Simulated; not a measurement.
# PdPt: structure types compared, part 2 of 3

2 trial structures of PdPt are relaxed, then compared.

DFT PBE, scalar-relativistic, plane waves, PAW. Earlier steps stand in the parts before.

## Step 4: Changed: ecutrho_ratio 8, xc lda, occupations.method cold, occupations.width 0.3, ecutwfc left out

input.yaml

```yaml
crystal:
  lattice:
    - [1.3935330424, 0.8045566772, 4.5845057339]
    - [-1.3935330424, 0.8045566772, 4.5845057339]
    - [0.0, -1.6091133543, 4.5845057339]
  atoms:
    - { symbol: Pd, position: [0.0, 0.0, 0.0] }
    - { symbol: Pt, position: [0.5, 0.5, 0.5] }
basis:
  ecutrho_ratio: 8
kpoints:
  mp_grid: { grid: [24, 24, 24] }
hamiltonian:
  xc: lda
scf:
  occupations: { method: cold, width: 0.3 }
output:
  forces: true
  eigenvalues: true
  stress: true
```

Started as:

```sh
$ dft run input.yaml --threads 1 --pin off --max-ram 2560MiB --backend cpu --events-out ev --progress --plain --runs-dir out
```

The program printed, cut to the lines that bear on the results:

```text
Warning: RAYON_NUM_THREADS=1 ignored (pool sized by the plan → 1); use --threads N
[...]
Pseudopotentials: kind: paw
Pseudopotential: Pd, paw, valence charge 18, recommended cutoff 420 eV (normal), Pd.paw
Pseudopotential: Pt, paw, valence charge 18, recommended cutoff 420 eV (normal), Pt.paw
Functional definition: SPW92
[...]
Crystal: 2 atoms, lattice volume = 30.840 Å³
Basis set: ecut = 420 eV, 609 PW (Γ), FFT grids on a1−a3, a2−a3, a3
[...]
Entropy (-TS):   -0.006555 eV (-3.277 meV/atom)
Fermi energy:    20.315533 eV
[...]
--- Forces (eV/Å), atoms counted from 1 ---
  atom   1  Pd     0.00000000     0.00000000    -0.00000000
  atom   2  Pt     0.00000000     0.00000000     0.00000000
[...]
--- Stress (GPa, compression-positive) ---
      -15.081549       0.000000      -0.000000
        0.000000     -15.081549      -0.000000
        0.000000      -0.000000     -15.234188
  P = ⅓ Tr σ = -15.1324 GPa (-151.324 kbar)
--- Band table (eV; the first three rows and the last of 1313) ---
[... band rows left out ...]
[...]
```

Wall time 41 s (1 thread of Arm Neoverse V1, shared host); peak memory 0.88 GiB.

```tsv
run	ending	energy change	pressure (GPa)	gap (eV)	force (eV/Å)	cycles	time
step 3	converged	-	0.0	0.00	0.00	-	5 min
variant	converged	not comparable	-15.1	0.00	0.00	6	41 s
```

A change of functional puts the total energy on another scale; the pressure goes from 0.0 to -15.1 GPa. The numerical grids and smearing changed too.

## Step 5: Candidate B: NaTl (B32) type (Fd-3m, No. 227)

It takes space group Fd-3m (No. 227, cubic). The conventional cell has a = 6.308 Å, b = 6.308 Å, c = 6.308 Å, α = 90.00°, β = 90.00°, γ = 90.00°. Pd (site symmetry -43m) has 4 Pd at 2.73 Å and 4 Pt at 2.73 Å as nearest neighbours. Pt (site symmetry -43m) has 4 Pd at 2.73 Å and 4 Pt at 2.73 Å as nearest neighbours.

```
CELL_PARAMETERS angstrom
0.00000 3.15409 3.15409
3.15409 0.00000 3.15409
3.15409 3.15409 0.00000
ATOMIC_POSITIONS crystal
Pd 0.50000 0.50000 0.50000
Pd 0.75000 0.75000 0.75000
Pt 0.00000 0.00000 0.00000
Pt 0.25000 0.25000 0.25000
```

## Step 6: A first look at the start (candidate B)

input.yaml

```yaml
crystal:
  lattice:
    - [0.0, 3.1540875701, 3.1540875701]
    - [3.1540875701, 0.0, 3.1540875701]
    - [3.1540875701, 3.1540875701, 0.0]
  atoms:
    - { symbol: Pd, position: [0.5, 0.5, 0.5] }
    - { symbol: Pd, position: [0.75, 0.75, 0.75] }
    - { symbol: Pt, position: [0.0, 0.0, 0.0] }
    - { symbol: Pt, position: [0.25, 0.25, 0.25] }
basis:
  ecutwfc: 420
kpoints:
  mp_grid: { grid: [6, 6, 6] }
hamiltonian:
  xc: pbe
scf:
  occupations: { method: gaussian, width: 0.1 }
  lower_state_search: "off"
output:
  forces: true
  stress: true
  eigenvalues: true
```

Started as:

```sh
$ dft run input.yaml --threads 1 --pin off --max-ram 2560MiB --backend cpu --events-out ev --progress --plain --runs-dir out
```

The program printed, cut to the lines that bear on the results:

```text
Warning: RAYON_NUM_THREADS=1 ignored (pool sized by the plan → 1); use --threads N
[...]
[... 4 set-up lines as earlier in the session ...]
[...]
Crystal: 4 atoms, lattice volume = 62.755 Å³
[...]
--- Forces (eV/Å), atoms counted from 1 ---
  atom   1  Pd     0.00000000    -0.00000000    -0.00000000
  atom   2  Pd     0.00000000    -0.00000000     0.00000000
  atom   3  Pt     0.00000000    -0.00000000     0.00000000
  atom   4  Pt    -0.00000000     0.00000000     0.00000000
[...]
--- Stress (GPa, compression-positive) ---
       -1.093048       0.000000       0.000000
        0.000000      -1.093048      -0.000000
        0.000000      -0.000000      -1.093048
  P = ⅓ Tr σ = -1.0930 GPa (-10.930 kbar)
--- Band table (eV; the first three rows and the last of 16) ---
[...]
```

Wall time 2.5 s (1 thread of Arm Neoverse V1, shared host); peak memory 0.33 GiB.

The probe gives pressure -1.1 GPa, largest force 0.00 eV/Å, gap on this mesh none (metal). The gap decides the next run's mesh: 12×12×12 points.

## Step 7: Relaxing cell and atoms (candidate B)

Edit input.yaml of step 6 so:

```diff
@@ -13,3 +13,3 @@
 kpoints:
-  mp_grid: { grid: [6, 6, 6] }
+  mp_grid: { grid: [12, 12, 12] }
 hamiltonian:
@@ -18,3 +18,2 @@
   occupations: { method: gaussian, width: 0.1 }
-  lower_state_search: "off"
 output:
@@ -23 +22,6 @@
   eigenvalues: true
+relax:
+  adjacent_minimum: "off"
+  f_tol: 0.01
+  max_steps: 80
+  cell: { stress_tol: 0.05 }
```

Started as:

```sh
$ dft run input.yaml --threads 1 --pin off --max-ram 2560MiB --backend cpu --events-out ev --progress --plain --runs-dir out
```

The program printed:

```text
Warning: RAYON_NUM_THREADS=1 ignored (pool sized by the plan → 1); use --threads N
[... 9 set-up lines as earlier in the session ...]
Crystal: 4 atoms, lattice volume = 62.755 Å³
Basis set: ecut = 420 eV, 1243 PW (Γ), exchange–correlation on 60×60×60 points (8 copies of the dense FFT grid, shifted against one another)
Bands: 44, of which v1, the nominal top of the filled ones, is band 36 counted from 1 (35 counted from 0)
Symmetry: 48 space group operations
Space group: Fd-3m (ITA 227), of the structure as read, at distance tolerance 4.0e-5 Å
k-points: 72 of 1728
[... 8 set-up lines as earlier in the session ...]
SCF iter   1: F=—  HF=-38991.557233 eV  |F-HF|=—  |Δ(HF+E_count)|=         —  Δρ=4.80e-3  dr2=7.63e-3  ethr=1.77e-3  ⟨swp⟩=5.3  Hψ=11451  notcnv=0  defer=75
preconditioner: auto → Kerker (q_TF=auto, 2.792 Å⁻¹)  [metal: Δε(μ)=0.007 eV  Ē_g=8.802 eV  σ=0.100 eV  W_gap=0.04  n_scr=14 (ndim 8)  ℏωp=29.6 eV  f_vac=0.000  D(μ)=4.22/eV (n_scr^D=58)]
SCF iter   2: F=—  HF=-38991.557869 eV  |F-HF|=—  |Δ(HF+E_count)|=   6.36e-4  Δρ=2.63e-3  dr2=1.91e-3  ethr=1.06e-5  ⟨swp⟩=1.4  Hψ=3791  notcnv=0  defer=86
SCF iter   3: F=—  HF=-38991.558208 eV  |F-HF|=—  |Δ(HF+E_count)|=   3.39e-4  Δρ=2.79e-4  dr2=3.34e-5  ethr=2.65e-6  ⟨swp⟩=1.0  Hψ=3019  notcnv=0  defer=86
SCF iter   4: F=—  HF=-38991.558213 eV  |F-HF|=—  |Δ(HF+E_count)|=   5.39e-6  Δρ=6.21e-5  dr2=2.65e-6  ethr=4.64e-8  ⟨swp⟩=2.0  Hψ=4762  notcnv=0  defer=86
SCF iter   5: F=—  HF=-38991.558213 eV  |F-HF|=—  |Δ(HF+E_count)|=   9.13e-8  Δρ=1.43e-5  dr2=1.80e-7  ethr=3.69e-9  ⟨swp⟩=2.4  Hψ=4518  notcnv=0  defer=86
SCF iter   6: F=-38991.558213 eV  HF=-38991.558213 eV  |F-HF|=3.67e-9  |Δ(HF+E_count)|=   2.11e-8  Δρ=4.34e-6  dr2=1.14e-8  ethr=1.39e-10  ⟨swp⟩=7.1  Hψ=10184  notcnv=0
SCF 1 converged in 6 iterations: F = -38991.558213 eV  dr2 = 1.14e-8
relax step   1: F+E_penalty+E_count = -38991.55821342 eV  Δ(F+E_penalty+E_count) = +0.000e0 eV  max|allowed force component| = 8.384e-18 eV/Å  Δτ_max = 0.0000 Å  P = -1.322 GPa  Ω = 62.755 Å³  (6 SCF iters, dr2 threshold 1.00e-7 eV, accepted)
Crystal: 4 atoms, lattice volume = 61.731 Å³
[... 2 set-up lines as earlier in the session ...]
iter 1 solved again at ethr=5.14e-6 eV; its pass at ethr=3.10e-3 eV (dr2=3.70e-3 eV) is discarded
SCF iter   1: F=—  HF=-38991.557077 eV  |F-HF|=—  |Δ(HF+E_count)|=         —  Δρ=1.99e-3  dr2=3.62e-3  ethr=5.14e-6  ⟨swp⟩=2.0  Hψ=12779  notcnv=0
preconditioner: auto → Kerker (q_TF=auto, 2.799 Å⁻¹)  [metal: Δε(μ)=0.004 eV  Ē_g=8.946 eV  σ=0.100 eV  W_gap=0.02  n_scr=14 (ndim 8)  ℏωp=29.9 eV  f_vac=0.000  D(μ)=4.02/eV (n_scr^D=50)]
SCF iter   2: F=—  HF=-38991.556737 eV  |F-HF|=—  |Δ(HF+E_count)|=   3.40e-4  Δρ=1.05e-3  dr2=1.01e-3  ethr=5.03e-6  ⟨swp⟩=1.0  Hψ=3168  notcnv=0
SCF iter   3: F=—  HF=-38991.556595 eV  |F-HF|=—  |Δ(HF+E_count)|=   1.42e-4  Δρ=2.05e-4  dr2=3.96e-5  ethr=1.40e-6  ⟨swp⟩=1.0  Hψ=3168  notcnv=0
SCF iter   4: F=—  HF=-38991.556592 eV  |F-HF|=—  |Δ(HF+E_count)|=   2.25e-6  Δρ=4.48e-5  dr2=7.30e-7  ethr=5.50e-8  ⟨swp⟩=1.2  Hψ=3395  notcnv=0
iter 5 did not close the SCF: its close was put off for the readings that it lacked (scf_convergence_deferred on its scf_iter line)
SCF iter   5: F=-38991.556593 eV  HF=-38991.556593 eV  |F-HF|=3.01e-8  |Δ(HF+E_count)|=   1.54e-7  Δρ=7.86e-6  dr2=4.96e-8  ethr=1.01e-9  ⟨swp⟩=2.1  Hψ=4517  notcnv=0
SCF iter   6: F=-38991.556593 eV  HF=-38991.556593 eV  |F-HF|=1.02e-10  |Δ(HF+E_count)|=   1.04e-9  Δρ=1.68e-6  dr2=9.39e-10  ethr=6.89e-11  ⟨swp⟩=2.0  Hψ=8354  notcnv=0
SCF 2 converged in 6 iterations: F = -38991.556593 eV  dr2 = 9.39e-10
relax step   2: F+E_penalty+E_count = -38991.55659254 eV  Δ(F+E_penalty+E_count) = +1.621e-3 eV  max|allowed force component| = 3.672e-17 eV/Å  Δτ_max = 0.0000 Å  P = +2.022 GPa  Ω = 61.731 Å³  energy of the carried Pulay correction = +4.249e-4 eV  (6 SCF iters, dr2 threshold 4.00e-7 eV, rejected (line search))
Crystal: 4 atoms, lattice volume = 62.346 Å³
iter 1 solved again at ethr=1.67e-6 eV; its pass at ethr=3.10e-3 eV (dr2=1.20e-3 eV) is discarded
SCF iter   1: F=—  HF=-38991.560290 eV  |F-HF|=—  |Δ(HF+E_count)|=         —  Δρ=1.21e-3  dr2=1.35e-3  ethr=1.67e-6  ⟨swp⟩=2.0  Hψ=12790  notcnv=0
preconditioner: auto → Kerker (q_TF=auto, 2.795 Å⁻¹)  [metal: Δε(μ)=0.010 eV  Ē_g=8.862 eV  σ=0.100 eV  W_gap=0.06  n_scr=14 (ndim 8)  ℏωp=29.7 eV  f_vac=0.000  D(μ)=4.15/eV (n_scr^D=58)]
SCF iter   2: F=—  HF=-38991.560169 eV  |F-HF|=—  |Δ(HF+E_count)|=   1.21e-4  Δρ=6.31e-4  dr2=3.67e-4  ethr=1.67e-6  ⟨swp⟩=1.0  Hψ=3168  notcnv=0
SCF iter   3: F=—  HF=-38991.560111 eV  |F-HF|=—  |Δ(HF+E_count)|=   5.77e-5  Δρ=1.35e-4  dr2=1.87e-5  ethr=5.09e-7  ⟨swp⟩=1.0  Hψ=3168  notcnv=0
SCF iter   4: F=—  HF=-38991.560117 eV  |F-HF|=—  |Δ(HF+E_count)|=   5.84e-6  Δρ=3.23e-5  dr2=3.67e-7  ethr=2.60e-8  ⟨swp⟩=1.0  Hψ=3177  notcnv=0
SCF iter   5: F=—  HF=-38991.560120 eV  |F-HF|=—  |Δ(HF+E_count)|=   2.54e-6  Δρ=6.04e-6  dr2=2.62e-8  ethr=5.09e-10  ⟨swp⟩=2.0  Hψ=4516  notcnv=0
SCF iter   6: F=—  HF=-38991.560120 eV  |F-HF|=—  |Δ(HF+E_count)|=   1.16e-9  Δρ=1.16e-6  dr2=5.28e-10  ethr=3.64e-11  ⟨swp⟩=1.2  Hψ=3195  notcnv=0
SCF iter   7: F=—  HF=-38991.560120 eV  |F-HF|=—  |Δ(HF+E_count)|=  2.18e-11  Δρ=2.98e-7  dr2=6.04e-11  ethr=1.00e-12  ⟨swp⟩=4.0  Hψ=11025  notcnv=0
SCF iter   8: F=-38991.560120 eV  HF=-38991.560120 eV  |F-HF|=7.28e-12  |Δ(HF+E_count)|=  7.28e-12  Δρ=5.67e-8  dr2=2.22e-12  ethr=1.00e-12  ⟨swp⟩=3.0  Hψ=8372  notcnv=0
SCF 3 converged in 8 iterations: F = -38991.560120 eV  dr2 = 2.22e-12
relax step   3: F+E_penalty+E_count = -38991.56011962 eV  Δ(F+E_penalty+E_count) = -1.906e-3 eV  max|allowed force component| = 5.811e-17 eV/Å  Δτ_max = 0.0000 Å  P = -0.029 GPa  Ω = 62.346 Å³  energy of the carried Pulay correction = +1.689e-4 eV  (8 SCF iters, accepted)
[... 1 set-up line as earlier in the session ...]
iter 1 solved again at ethr=8.72e-9 eV; its pass at ethr=3.10e-3 eV (dr2=6.28e-6 eV) is discarded
SCF iter   1: F=—  HF=-38991.559947 eV  |F-HF|=—  |Δ(HF+E_count)|=         —  Δρ=1.80e-5  dr2=3.53e-8  ethr=8.72e-9  ⟨swp⟩=3.4  Hψ=20104  notcnv=0
preconditioner: auto → Kerker (q_TF=auto, 2.795 Å⁻¹)  [metal: Δε(μ)=0.009 eV  Ē_g=8.860 eV  σ=0.100 eV  W_gap=0.05  n_scr=14 (ndim 8)  ℏωp=29.7 eV  f_vac=0.000  D(μ)=4.14/eV (n_scr^D=58)]
SCF iter   2: F=—  HF=-38991.559946 eV  |F-HF|=—  |Δ(HF+E_count)|=   3.99e-7  Δρ=9.32e-6  dr2=9.41e-9  ethr=4.91e-11  ⟨swp⟩=2.4  Hψ=5593  notcnv=0
SCF iter   3: F=—  HF=-38991.559946 eV  |F-HF|=—  |Δ(HF+E_count)|=   2.16e-9  Δρ=1.16e-6  dr2=1.63e-10  ethr=1.31e-11  ⟨swp⟩=3.0  Hψ=5764  notcnv=0
iter 4 did not close the SCF: its close was put off for the readings that it lacked (scf_convergence_deferred on its scf_iter line)
SCF iter   4: F=-38991.559946 eV  HF=-38991.559946 eV  |F-HF|=0.00e0  |Δ(HF+E_count)|=  1.16e-10  Δρ=1.23e-7  dr2=2.11e-12  ethr=1.00e-12  ⟨swp⟩=1.0  Hψ=3168  notcnv=0
iter 5 did not close the SCF: its close was put off for the readings that it lacked (scf_convergence_deferred on its scf_iter line)
SCF iter   5: F=-38991.559946 eV  HF=-38991.559946 eV  |F-HF|=1.46e-11  |Δ(HF+E_count)|=  7.28e-12  Δρ=2.33e-8  dr2=1.68e-13  ethr=1.00e-12  ⟨swp⟩=1.0  Hψ=3168  notcnv=0
iter 6 did not close the SCF: its close was put off for the readings that it lacked (scf_convergence_deferred on its scf_iter line)
SCF iter   6: F=-38991.559946 eV  HF=-38991.559946 eV  |F-HF|=0.00e0  |Δ(HF+E_count)|=  7.28e-12  Δρ=4.90e-9  dr2=1.35e-14  ethr=1.00e-12  ⟨swp⟩=1.0  Hψ=3168  notcnv=0
iter 7 did not close the SCF: its close was put off for the readings that it lacked (scf_convergence_deferred on its scf_iter line)
SCF iter   7: F=-38991.559946 eV  HF=-38991.559946 eV  |F-HF|=2.91e-11  |Δ(HF+E_count)|=  2.18e-11  Δρ=8.19e-10  dr2=2.85e-16  ethr=1.00e-12  ⟨swp⟩=1.0  Hψ=3168  notcnv=0
SCF iter   8: F=-38991.559946 eV  HF=-38991.559946 eV  |F-HF|=7.28e-12  |Δ(HF+E_count)|=  1.46e-11  Δρ=1.94e-10  dr2=2.31e-17  ethr=1.00e-12  ⟨swp⟩=1.1  Hψ=6691  notcnv=0
SCF 4 converged in 8 iterations: F = -38991.559946 eV  dr2 = 2.31e-17
relax step   4: F+E_penalty+E_count = -38991.55994613 eV  Δ(F+E_penalty+E_count) = +1.735e-4 eV  max|allowed force component| = 5.464e-17 eV/Å  Δτ_max = 0.0000 Å  P = -0.025 GPa  Ω = 62.346 Å³  stress off target by 2.51e-2 GPa  SCF on the basis re-selected at this cell (its energy is not comparable with the rows above)  (8 SCF iters)
basis re-selected at this cell: Δ(F+E_penalty+E_count) = +1.735e-4 eV, ΔP = +0.004 GPa vs the last step (what re-selecting the basis moved, of the pressure what is left beyond the Pulay correction that the steps carried, after the strain that the cell walked since its last selection, with what the two solves' SCF thresholds leave and, on support functions, any second-order correction that the steps lacked; it is no measure of the basis error at this ecutwfc). This SCF's stress stands 2.51e-2 GPa from its target on what of the cell is left free (relax.cell.stress_tol is 5.00e-2 GPa) and its largest allowed force component is 5.46e-17 eV/Å (relax.f_tol is 1.00e-2 eV/Å): within both
SCF converged after 8 iterations
Free energy (F): -38991.559946 eV
Harris-Foulkes:  -38991.559946 eV  (|F-HF|=7.28e-12)
Internal energy: -38991.539239 eV  (E = F + TS)
E sigma→0 (E₀):  -38991.549593 eV
Entropy (-TS):   -0.020707 eV (-5.177 meV/atom)
Fermi energy:    20.278569 eV
--- Per-component energies (eV) ---
  E_band       = -603.390823
  E_kinetic    = 2300.639130
  E_local      = -6662.271758  (includes V_loc(G=0)·N_el)
  E_nonlocal   = 834.875403
  E_hartree    = 2593.598474
  E_xc         = -859.924526
  E_vxc        = -1027.576042  (∫ρ·V_xc dr)
  E_paw        = -26408.746063  (= ΣΔE_a)
  E_vpaw       = -1236.255299  (= ΣTr[D̂ρ^β])
  E_aug_tail   = 0.000796  (compensation charges beyond the density's cutoff)
  E_ewald      = -10789.710694
  E_smearing   = -0.020707  (= −TS)
  E_closure    = -0.000000  (closes the sum)
  Σ components = -38991.559946   (vs F -38991.559946, Δ=0.00e0)
--- Forces (eV/Å), atoms counted from 1 ---
  atom   1  Pd     0.00000000     0.00000000     0.00000000
  atom   2  Pd    -0.00000000    -0.00000000    -0.00000000
  atom   3  Pt    -0.00000000    -0.00000000    -0.00000000
  atom   4  Pt     0.00000000     0.00000000     0.00000000
  max |Σ_I F_I| component: 1.50e-17 eV/Å
--- Stress (GPa, compression-positive) ---
       -0.025076       0.000000       0.000000
        0.000000      -0.025076       0.000000
        0.000000       0.000000      -0.025076
  P = ⅓ Tr σ = -0.0251 GPa (-0.251 kbar)
--- Band table (eV; the first three rows and the last of 72) ---
  k-point 0: bands = ["-77.6791", "-77.6507", "-63.8030", "-63.7617", "-31.9662", "-31.9662", "-31.9662", "-31.8087", "-31.8087", "-31.8087", "-29.5791", "-29.5791", "-29.5791", "-29.4480", "-29.4480", "-29.4480", "11.9916", "14.7676", "14.7676", "16.3837", "16.3837", "16.3837", "16.4640", "16.4640", "16.4640", "17.2074", "17.2074", "17.2074", "19.2585", "19.2585", "19.6249", "19.6249", "19.7198", "19.7198", "20.6006", "20.6006", "20.6006", "26.6812", "27.0131", "28.6463", "28.6463", "28.6463", "29.6113", "29.6113"]
  k-point 1: bands = ["-77.6787", "-77.6511", "-63.8025", "-63.7622", "-31.9673", "-31.9673", "-31.9657", "-31.8092", "-31.8077", "-31.8077", "-29.5798", "-29.5798", "-29.5782", "-29.4491", "-29.4473", "-29.4473", "12.0916", "14.8239", "14.8239", "16.0635", "16.2576", "16.2576", "16.5979", "16.5979", "16.7159", "17.1874", "17.1874", "17.2899", "19.2409", "19.2409", "19.6119", "19.6119", "19.7007", "19.7007", "20.3415", "20.5608", "20.5608", "26.5263", "26.9377", "28.4881", "28.6011", "28.6011", "28.6796", "29.0006"]
  k-point 2: bands = ["-77.6777", "-77.6521", "-63.8010", "-63.7637", "-31.9703", "-31.9703", "-31.9642", "-31.8105", "-31.8048", "-31.8048", "-29.5815", "-29.5815", "-29.5759", "-29.4519", "-29.4452", "-29.4452", "12.3834", "14.9888", "14.9888", "15.7472", "16.1355", "16.1355", "16.7320", "16.7320", "16.8341", "17.1272", "17.1272", "17.5350", "19.1993", "19.1993", "19.5750", "19.5750", "19.6490", "19.6490", "19.6610", "20.4497", "20.4497", "25.5783", "26.8793", "28.2809", "28.2809", "28.3894", "28.7771", "28.7771"]
  k-point 71: bands = ["-77.6649", "-77.6649", "-63.7824", "-63.7824", "-31.9960", "-31.9960", "-31.8898", "-31.8898", "-31.7783", "-31.7783", "-29.5998", "-29.5998", "-29.5119", "-29.5119", "-29.4279", "-29.4279", "14.7896", "14.7896", "15.2025", "15.2025", "16.3749", "16.3749", "16.6738", "16.6738", "17.3477", "17.3477", "17.6766", "17.6766", "18.7728", "18.7728", "18.7969", "18.7969", "20.0632", "20.0632", "20.3567", "20.3567", "20.7907", "20.7907", "21.2816", "21.2816", "30.1683", "30.1683", "30.9086", "30.9086"]
--- Relaxed structure (3 steps of the walk, 2 accepted, 1 SCFs on fresh bases) ---
  F+E_penalty+E_count = -38991.55994613 eV   max|allowed force component| = 5.464e-17 eV/Å   (the final SCF, on the basis selected at the relaxed cell)
  cell:  # Å, volume = 62.3463 Å³
    - [2.7706085428869777e-34, 3.1472186869636563, 3.1472186869636563]
    - [3.1472186869636563, 1.8789184371302494e-34, 3.1472186869636563]
    - [3.1472186869636563, 3.1472186869636563, 6.369215041119489e-35]
  atoms:
    - { symbol: Pd, position: [0.49999999999999994, 0.49999999999999994, 0.49999999999999994] }
    - { symbol: Pd, position: [0.75, 0.75, 0.75] }
    - { symbol: Pt, position: [8.904787115583067e-36, -6.360562225416477e-36, -6.042534114145653e-36] }
    - { symbol: Pt, position: [0.24999999999999997, 0.24999999999999997, 0.24999999999999997] }
```

Run time: 49 s. Hardware: 1 thread of Arm Neoverse V1, shared host; peak memory 0.44 GiB.

The steps of the relaxation:

| step | energy from step 1 (eV/cell) | largest force component (eV/Å) | pressure (GPa) | volume (Å³) |
| --- | --- | --- | --- | --- |
| 1 | 0.0000 | 0.0000 | -1.32 | 62.76 |
| 2 | 0.0016 | 0.0000 | 2.02 | 61.73 |
| 3 | -0.0019 | 0.0000 | -0.03 | 62.35 |
| 4 | -0.0017 | 0.0000 | -0.03 | 62.35 |

Step 1 is the start. Step 4 repeats the geometry before it on a plane-wave basis chosen anew for that cell, so its energy need not be comparable with the rows above. Step 2 was tried and not accepted.

Lengths and angles in the start's conventional setting:

|  | before | after | change |
| --- | --- | --- | --- |
| a (Å) | 6.308 | 6.294 | -0.2 % |
| b (Å) | 6.308 | 6.294 | -0.2 % |
| c (Å) | 6.308 | 6.294 | -0.2 % |
| volume (Å³/atom) | 15.69 | 15.59 | -0.7 % |
| shortest distance (Å) | 2.732 | 2.726 | -0.2 % |
| space group (0.01 Å) | Fd-3m | Fd-3m | same |

The run keeps the 48 symmetry operations of the start, so it could not have lowered the symmetry.

## Step 8: Reference for the rattle test (candidate B)

input.yaml

```yaml
crystal:
  lattice:
    - [0.0, -3.147218687, -3.147218687]
    - [-3.147218687, 0.0, -3.147218687]
    - [3.147218687, 3.147218687, -6.2944373739]
  atoms:
    - { symbol: Pd, position: [0.25, 0.25, 0.25] }
    - { symbol: Pd, position: [0.75, 0.75, 0.75] }
    - { symbol: Pd, position: [0.875, 0.875, 0.375] }
    - { symbol: Pd, position: [0.375, 0.375, 0.875] }
    - { symbol: Pt, position: [0.5, 0.5, 0.5] }
    - { symbol: Pt, position: [1.0, 1.0, 1.0] }
    - { symbol: Pt, position: [0.625, 0.625, 0.125] }
    - { symbol: Pt, position: [0.125, 0.125, 0.625] }
basis:
  ecutwfc: 420
kpoints:
  mp_grid: { grid: [6, 6, 6] }
hamiltonian:
  xc: pbe
scf:
  occupations: { method: gaussian, width: 0.1 }
output:
  forces: true
  stress: true
  eigenvalues: true
```

Started as:

```sh
$ dft run input.yaml --threads 1 --pin off --max-ram 2560MiB --backend cpu --events-out ev --progress --plain --runs-dir out
```

The program printed, cut to the lines that bear on the results:

```text
Warning: RAYON_NUM_THREADS=1 ignored (pool sized by the plan → 1); use --threads N
[...]
[... 4 set-up lines as earlier in the session ...]
[...]
Crystal: 8 atoms, lattice volume = 124.693 Å³
[...]
  atom   5  Pt     0.00139196     0.00139196    -0.00139196
  atom   6  Pt     0.00139196     0.00139196    -0.00139196
  atom   7  Pt    -0.00139196    -0.00139196     0.00139196
  atom   8  Pt    -0.00139196    -0.00139196     0.00139196
[...]
--- Stress (GPa, compression-positive) ---
        0.103049       0.044773      -0.044773
        0.044773       0.103049      -0.044773
       -0.044773      -0.044773       0.103049
  P = ⅓ Tr σ = 0.1030 GPa (1.030 kbar)
--- Band table (eV; the first three rows and the last of 32) ---
[...]
```

Wall time 27 s (1 thread of Arm Neoverse V1, shared host); peak memory 0.54 GiB.

The cell is 2 times the relaxed one, so that distortions of longer period can show.

(Part 2 of 3 ends here.)
